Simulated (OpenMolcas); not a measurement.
# Rh⁵⁺ among point charges: CASSCF and CASPT2 levels and susceptibility, part 2 of 2

How does a field of 2 point charges split the states of Rh⁵⁺, and what χT follows?

OpenMolcas 26.06; ANO-RCC-VDZP, DKH2, active space 4 electrons in 5 orbitals (4d), orbitals: per spin and parity. Surroundings: 2 point charges of -2 e arranged as a linear pair (D∞h), 2.25 Å from the ion. Earlier steps stand in the parts before.

## 7. CASPT2: IPEA 0.25, imaginary shift 0.1 (closed shells correlated: 4s 4p)

Contents of a.inp:

```
>>> COPY JOB001 $Project.JobIph
&CASPT2
Multistate=5 1 2 3 4 5
NoMult
Frozen=8 6
IPEA=0.25
Imaginary=0.1
MaxIter=60
WThr=0.0 0.3 0.05
PrWF=0.5
NoMix
>>> COPY JOB002 $Project.JobIph
&CASPT2
Multistate=45 1 2 3 4 5 6 7 8 9 10 11 12 13 14 15 16 17 18 19 20 21 22
23 24 25 26 27 28 29 30 31 32 33 34 35 36 37 38 39 40 41 42 43 44 45
NoMult
Frozen=8 6
IPEA=0.25
Imaginary=0.1
MaxIter=60
WThr=0.0 0.3 0.05
PrWF=0.5
NoMix
>>> COPY JOB003 $Project.JobIph
&CASPT2
Multistate=50 1 2 3 4 5 6 7 8 9 10 11 12 13 14 15 16 17 18 19 20 21 22
23 24 25 26 27 28 29 30 31 32 33 34 35 36 37 38 39 40 41 42 43 44 45 46
47 48 49 50
NoMult
Frozen=8 6
IPEA=0.25
Imaginary=0.1
MaxIter=60
WThr=0.0 0.3 0.05
PrWF=0.5
NoMix
```

Log:

```text
Orbital specifications:
      -----------------------

      Symmetry species                           1   2
                                                ag  au
      Frozen orbitals                            8   6
      Inactive orbitals                          1   3
      Active orbitals                            5   0
      Secondary orbitals                         7  13
      Deleted orbitals                           0   0
      Number of basis functions                 21  22
Type of calculation                        SS-CASPT2
      Fock operator                              state-specific
      IPEA shift                                 0.25
      Real shift                                 0.00
      Imaginary shift                            0.10
      The input orbitals will be transformed to quasi-canonical
Reference energy:       -4779.3700806325
      E2 (Non-variational):      -0.2115485084
      Shift correction:          -0.0000786281
      E2 (Variational):          -0.2116271365
      Total energy:           -4779.5817077690
      Residual norm:              0.0000000325
      Reference weight:           0.96181
      Contributions to the CASPT2 correlation energy
      Active & Virtual Only:         -0.0286536726
      One Inactive Excited:          -0.1060745096
      Two Inactive Excited:          -0.0768203262
Reference energy:       -4779.3519532061
      E2 (Non-variational):      -0.2117111543
      Shift correction:          -0.0000789426
      E2 (Variational):          -0.2117900969
      Total energy:           -4779.5637433029
      Residual norm:              0.0000000418
      Reference weight:           0.96175
      Contributions to the CASPT2 correlation energy
      Active & Virtual Only:         -0.0285800742
      One Inactive Excited:          -0.1062267663
      Two Inactive Excited:          -0.0769043138
::    CASPT2 Root  1     Total energy:  -4779.58170777
::    CASPT2 Root  2     Total energy:  -4779.56374330
::    CASPT2 Root  3     Total energy:  -4779.56374330
::    CASPT2 Root  4     Total energy:  -4779.52978223
::    CASPT2 Root  5     Total energy:  -4779.52974211
Orbital specifications:
      -----------------------

      Symmetry species                           1   2
                                                ag  au
      Frozen orbitals                            8   6
      Inactive orbitals                          1   3
      Active orbitals                            5   0
      Secondary orbitals                         7  13
      Deleted orbitals                           0   0
      Number of basis functions                 21  22
Type of calculation                        SS-CASPT2
      Fock operator                              state-specific
      IPEA shift                                 0.25
      Real shift                                 0.00
      Imaginary shift                            0.10
      The input orbitals will be transformed to quasi-canonical
Reference energy:       -4779.2666135927
      E2 (Non-variational):      -0.2158248877
      Shift correction:          -0.0000832970
      E2 (Variational):          -0.2159081847
      Total energy:           -4779.4825217775
      Residual norm:              0.0000007850
      Reference weight:           0.96056
      Contributions to the CASPT2 correlation energy
      Active & Virtual Only:         -0.0264287527
      One Inactive Excited:          -0.1162061048
      Two Inactive Excited:          -0.0731900302
Reference energy:       -4779.2666135927
      E2 (Non-variational):      -0.2158242400
      Shift correction:          -0.0000832960
      E2 (Variational):          -0.2159075361
      Total energy:           -4779.4825211288
      Residual norm:              0.0000007850
      Reference weight:           0.96056
      Contributions to the CASPT2 correlation energy
      Active & Virtual Only:         -0.0264286453
      One Inactive Excited:          -0.1162055669
      Two Inactive Excited:          -0.0731900278
::    CASPT2 Root  1     Total energy:  -4779.48252178
::    CASPT2 Root  2     Total energy:  -4779.48252113
::    CASPT2 Root  3     Total energy:  -4779.48305805
::    CASPT2 Root  4     Total energy:  -4779.48306023
::    CASPT2 Root  5     Total energy:  -4779.47371574
::    CASPT2 Root  6     Total energy:  -4779.47370479
::    CASPT2 Root  7     Total energy:  -4779.47162979
::    CASPT2 Root  8     Total energy:  -4779.47162996
::    CASPT2 Root  9     Total energy:  -4779.47450967
::    CASPT2 Root 10     Total energy:  -4779.47450967
::    CASPT2 Root 11     Total energy:  -4779.47398156
::    CASPT2 Root 12     Total energy:  -4779.47313647
::    CASPT2 Root 13     Total energy:  -4779.47313808
::    CASPT2 Root 14     Total energy:  -4779.46344285
::    CASPT2 Root 15     Total energy:  -4779.46344285
::    CASPT2 Root 16     Total energy:  -4779.46180944
::    CASPT2 Root 17     Total energy:  -4779.45460353
::    CASPT2 Root 18     Total energy:  -4779.45745211
::    CASPT2 Root 19     Total energy:  -4779.45745211
::    CASPT2 Root 20     Total energy:  -4779.45640889
::    CASPT2 Root 21     Total energy:  -4779.45640783
::    CASPT2 Root 22     Total energy:  -4779.43976985
::    CASPT2 Root 23     Total energy:  -4779.43976984
::    CASPT2 Root 24     Total energy:  -4779.43970149
::    CASPT2 Root 25     Total energy:  -4779.42609222
::    CASPT2 Root 26     Total energy:  -4779.42617059
::    CASPT2 Root 27     Total energy:  -4779.42574097
::    CASPT2 Root 28     Total energy:  -4779.42574484
::    CASPT2 Root 29     Total energy:  -4779.42419664
::    CASPT2 Root 30     Total energy:  -4779.42421445
Orbital specifications:
      -----------------------

      Symmetry species                           1   2
                                                ag  au
      Frozen orbitals                            8   6
      Inactive orbitals                          1   3
      Active orbitals                            5   0
      Secondary orbitals                         7  13
      Deleted orbitals                           0   0
      Number of basis functions                 21  22
Type of calculation                        SS-CASPT2
      Fock operator                              state-specific
      IPEA shift                                 0.25
      Real shift                                 0.00
      Imaginary shift                            0.10
      The input orbitals will be transformed to quasi-canonical
Reference energy:       -4779.2252042767
      E2 (Non-variational):      -0.2168522371
      Shift correction:          -0.0000836769
      E2 (Variational):          -0.2169359140
      Total energy:           -4779.4421401907
      Residual norm:              0.0000005186
      Reference weight:           0.96026
      Contributions to the CASPT2 correlation energy
      Active & Virtual Only:         -0.0235031637
      One Inactive Excited:          -0.1235369939
      Two Inactive Excited:          -0.0698120795
Reference energy:       -4779.2252042767
      E2 (Non-variational):      -0.2168522371
      Shift correction:          -0.0000836769
      E2 (Variational):          -0.2169359140
      Total energy:           -4779.4421401907
      Residual norm:              0.0000005186
      Reference weight:           0.96026
      Contributions to the CASPT2 correlation energy
      Active & Virtual Only:         -0.0235031637
      One Inactive Excited:          -0.1235369939
      Two Inactive Excited:          -0.0698120795
::    CASPT2 Root  1     Total energy:  -4779.44214019
::    CASPT2 Root  2     Total energy:  -4779.44214019
::    CASPT2 Root  3     Total energy:  -4779.43613188
::    CASPT2 Root  4     Total energy:  -4779.43384245
::    CASPT2 Root  5     Total energy:  -4779.43384245
::    CASPT2 Root  6     Total energy:  -4779.42445439
::    CASPT2 Root  7     Total energy:  -4779.42445438
::    CASPT2 Root  8     Total energy:  -4779.42861061
::    CASPT2 Root  9     Total energy:  -4779.42855469
::    CASPT2 Root 10     Total energy:  -4779.41623413
::    CASPT2 Root 11     Total energy:  -4779.41623747
::    CASPT2 Root 12     Total energy:  -4779.41658044
::    CASPT2 Root 13     Total energy:  -4779.41658119
::    CASPT2 Root 14     Total energy:  -4779.42258029
::    CASPT2 Root 15     Total energy:  -4779.42260205
::    CASPT2 Root 16     Total energy:  -4779.40937813
::    CASPT2 Root 17     Total energy:  -4779.40937851
::    CASPT2 Root 18     Total energy:  -4779.41503509
::    CASPT2 Root 19     Total energy:  -4779.40523601
::    CASPT2 Root 20     Total energy:  -4779.40523601
::    CASPT2 Root 21     Total energy:  -4779.40853119
::    CASPT2 Root 22     Total energy:  -4779.40855658
::    CASPT2 Root 23     Total energy:  -4779.40169783
::    CASPT2 Root 24     Total energy:  -4779.40170609
::    CASPT2 Root 25     Total energy:  -4779.40086965
::    CASPT2 Root 26     Total energy:  -4779.39186555
::    CASPT2 Root 27     Total energy:  -4779.39193563
::    CASPT2 Root 28     Total energy:  -4779.37850792
::    CASPT2 Root 29     Total energy:  -4779.37850791
::    CASPT2 Root 30     Total energy:  -4779.35845164
```

This run took 6.8 s in all on 1 thread, shared host.

SS-CASPT2: lowest energy less the reference's lowest, -0.2116 hartree; reference weights 0.951 to 0.962.

Spin-free states, with their symmetry labels:

| state | degeneracy | E (cm-1) | free-ion L (%) |
| --- | --- | --- | --- |
| 5Sigma | 1 | 0 | D (100) |
| 5Pi | 2 | 3943 | D (100) |
| 5Delta | 2 | 11401 | D (100) |
| 3Phi | 2 | 21651 | H (68) |
| 3Gamma | 2 | 21769 | H (78) |
| 3Pi | 2 | 23527 | G (36) |
| 3Sigma | 1 | 23643 | F (52) |
| 3Delta | 2 | 23703 | H (64) |
| 3Delta | 2 | 23828 | F (67) |
| 3H | 2 | 24159 | H (100) |
| 3Pi | 2 | 25956 | H (52) |
| 3Sigma | 1 | 26315 | G (81) |
| 3Pi | 2 | 27271 | P (71) |
| 3Phi | 2 | 27500 | F (84) |
| 3Sigma | 1 | 27896 | H (92) |
| 1I | 2 | 30632 | I (100) |
| 3Pi | 2 | 31152 | F (37) |
| 3Sigma | 1 | 31167 | P (54) |
| 1Sigma | 1 | 31950 | G (64) |
| 1Pi | 2 | 32453 | G (64) |
| 1Delta | 2 | 33607 | G (66) |
| 3Delta | 2 | 34145 | G (53) |
| 3Phi | 2 | 34230 | G (52) |
| 1H | 2 | 34513 | I (100) |

With spin-orbit coupling:

```tsv
E (cm-1)	Degeneracy	2S+1	g
0	1	5	
220	2	5	0.00 0.00 3.99
840	2	5	0.00 0.00 7.88
4360	2	5	0.00 0.00 5.38
4400	1	5	
5050	1	5	
5190	2	5	0.00 0.00 2.55
5430	2	5	0.00 0.00 6.05
5680	2	5	0.00 0.00 9.94
10610	1	5	
10620	1	5	
11700	2	5	0.00 0.00 0.08
12560	2	5	0.00 0.00 4.03
13270	2	5	0.00 0.00 7.98
13850	2	5	0.00 0.00 11.91
20370	2	3	0.00 0.00 5.91
21050	2	3	0.00 0.00 8.53
21270	2	3	0.00 0.00 4.38
21710	1	3	
22550	2	3	0.00 0.00 11.70
22640	2	3	0.00 0.00 2.58
22930	2	3	0.00 0.00 3.65
22950	2	3	0.00 0.00 8.74
23090	2	3	0.00 0.00 5.38
```

Powder χT (cm³ K/mol): 0.02 at 2 K, 0.05 at 5 K, 0.10 at 10 K, 0.19 at 20 K, 0.47 at 50 K, 0.89 at 100 K, 1.15 at 150 K, 1.30 at 200 K, 1.40 at 250 K, 1.48 at 300 K.

## 8. The methods side by side

A. CASSCF
B. SS-CASPT2, IPEA 0.25, imaginary shift 0.1 (closed shells correlated: 4s 4p)

| method | ground state | first state of that spin (cm-1) | first gap with spin-orbit (cm-1) | χT at 300 K |
| --- | --- | --- | --- | --- |
| A | 5Sigma | 5Pi 3979 | 210.2 | 1.51 |
| B | 5Sigma | 5Pi 3943 | 224.2 | 1.48 |

## 9. Results

The summary covers parts 1 to 2.

| quantity | value |
| --- | --- |
| method | SS-CASPT2, IPEA 0.25, imaginary shift 0.1 (closed shells correlated: 4s 4p) |
| spin-free ground state | 5Sigma, 1-fold in its orbital part |
| first state of the same spin within the active space | 5Pi at 3940 cm⁻¹ |
| lowest level | 1-fold |
| next level | 224.2 cm⁻¹ |
| χT at 300 K | 1.48 cm³ K/mol |
| effective moment at 300 K | 3.44 μB |

Cost by method:

| method | time of its own steps | time with the reference |
| --- | --- | --- |
| A. CASSCF | 30 s | 30 s |
| B. SS-CASPT2, IPEA 0.25, imaginary shift 0.1, +4s 4p | 6.8 s | 37 s |

Times are of one thread on a shared host.

In words: The spin-free ground state (5Sigma) comes to 100 % from free-ion D terms and keeps the highest spin of the shell. χT at 300 K is 1.48, against 3.01 cm³ K/mol for the spin alone, so spin-orbit coupling lowers it. An active space of the d shell alone favours high spin; real ions in strong fields can be low spin. CASPT2 does not keep the components of a term degenerate, and the means are used. The field of point charges can differ much from that of real complexes. With metal d orbitals alone active, the gaps between spin states are rough; where two lie within a few thousand cm-1, their order is open. This is an electrostatic model: the charges have no orbitals.
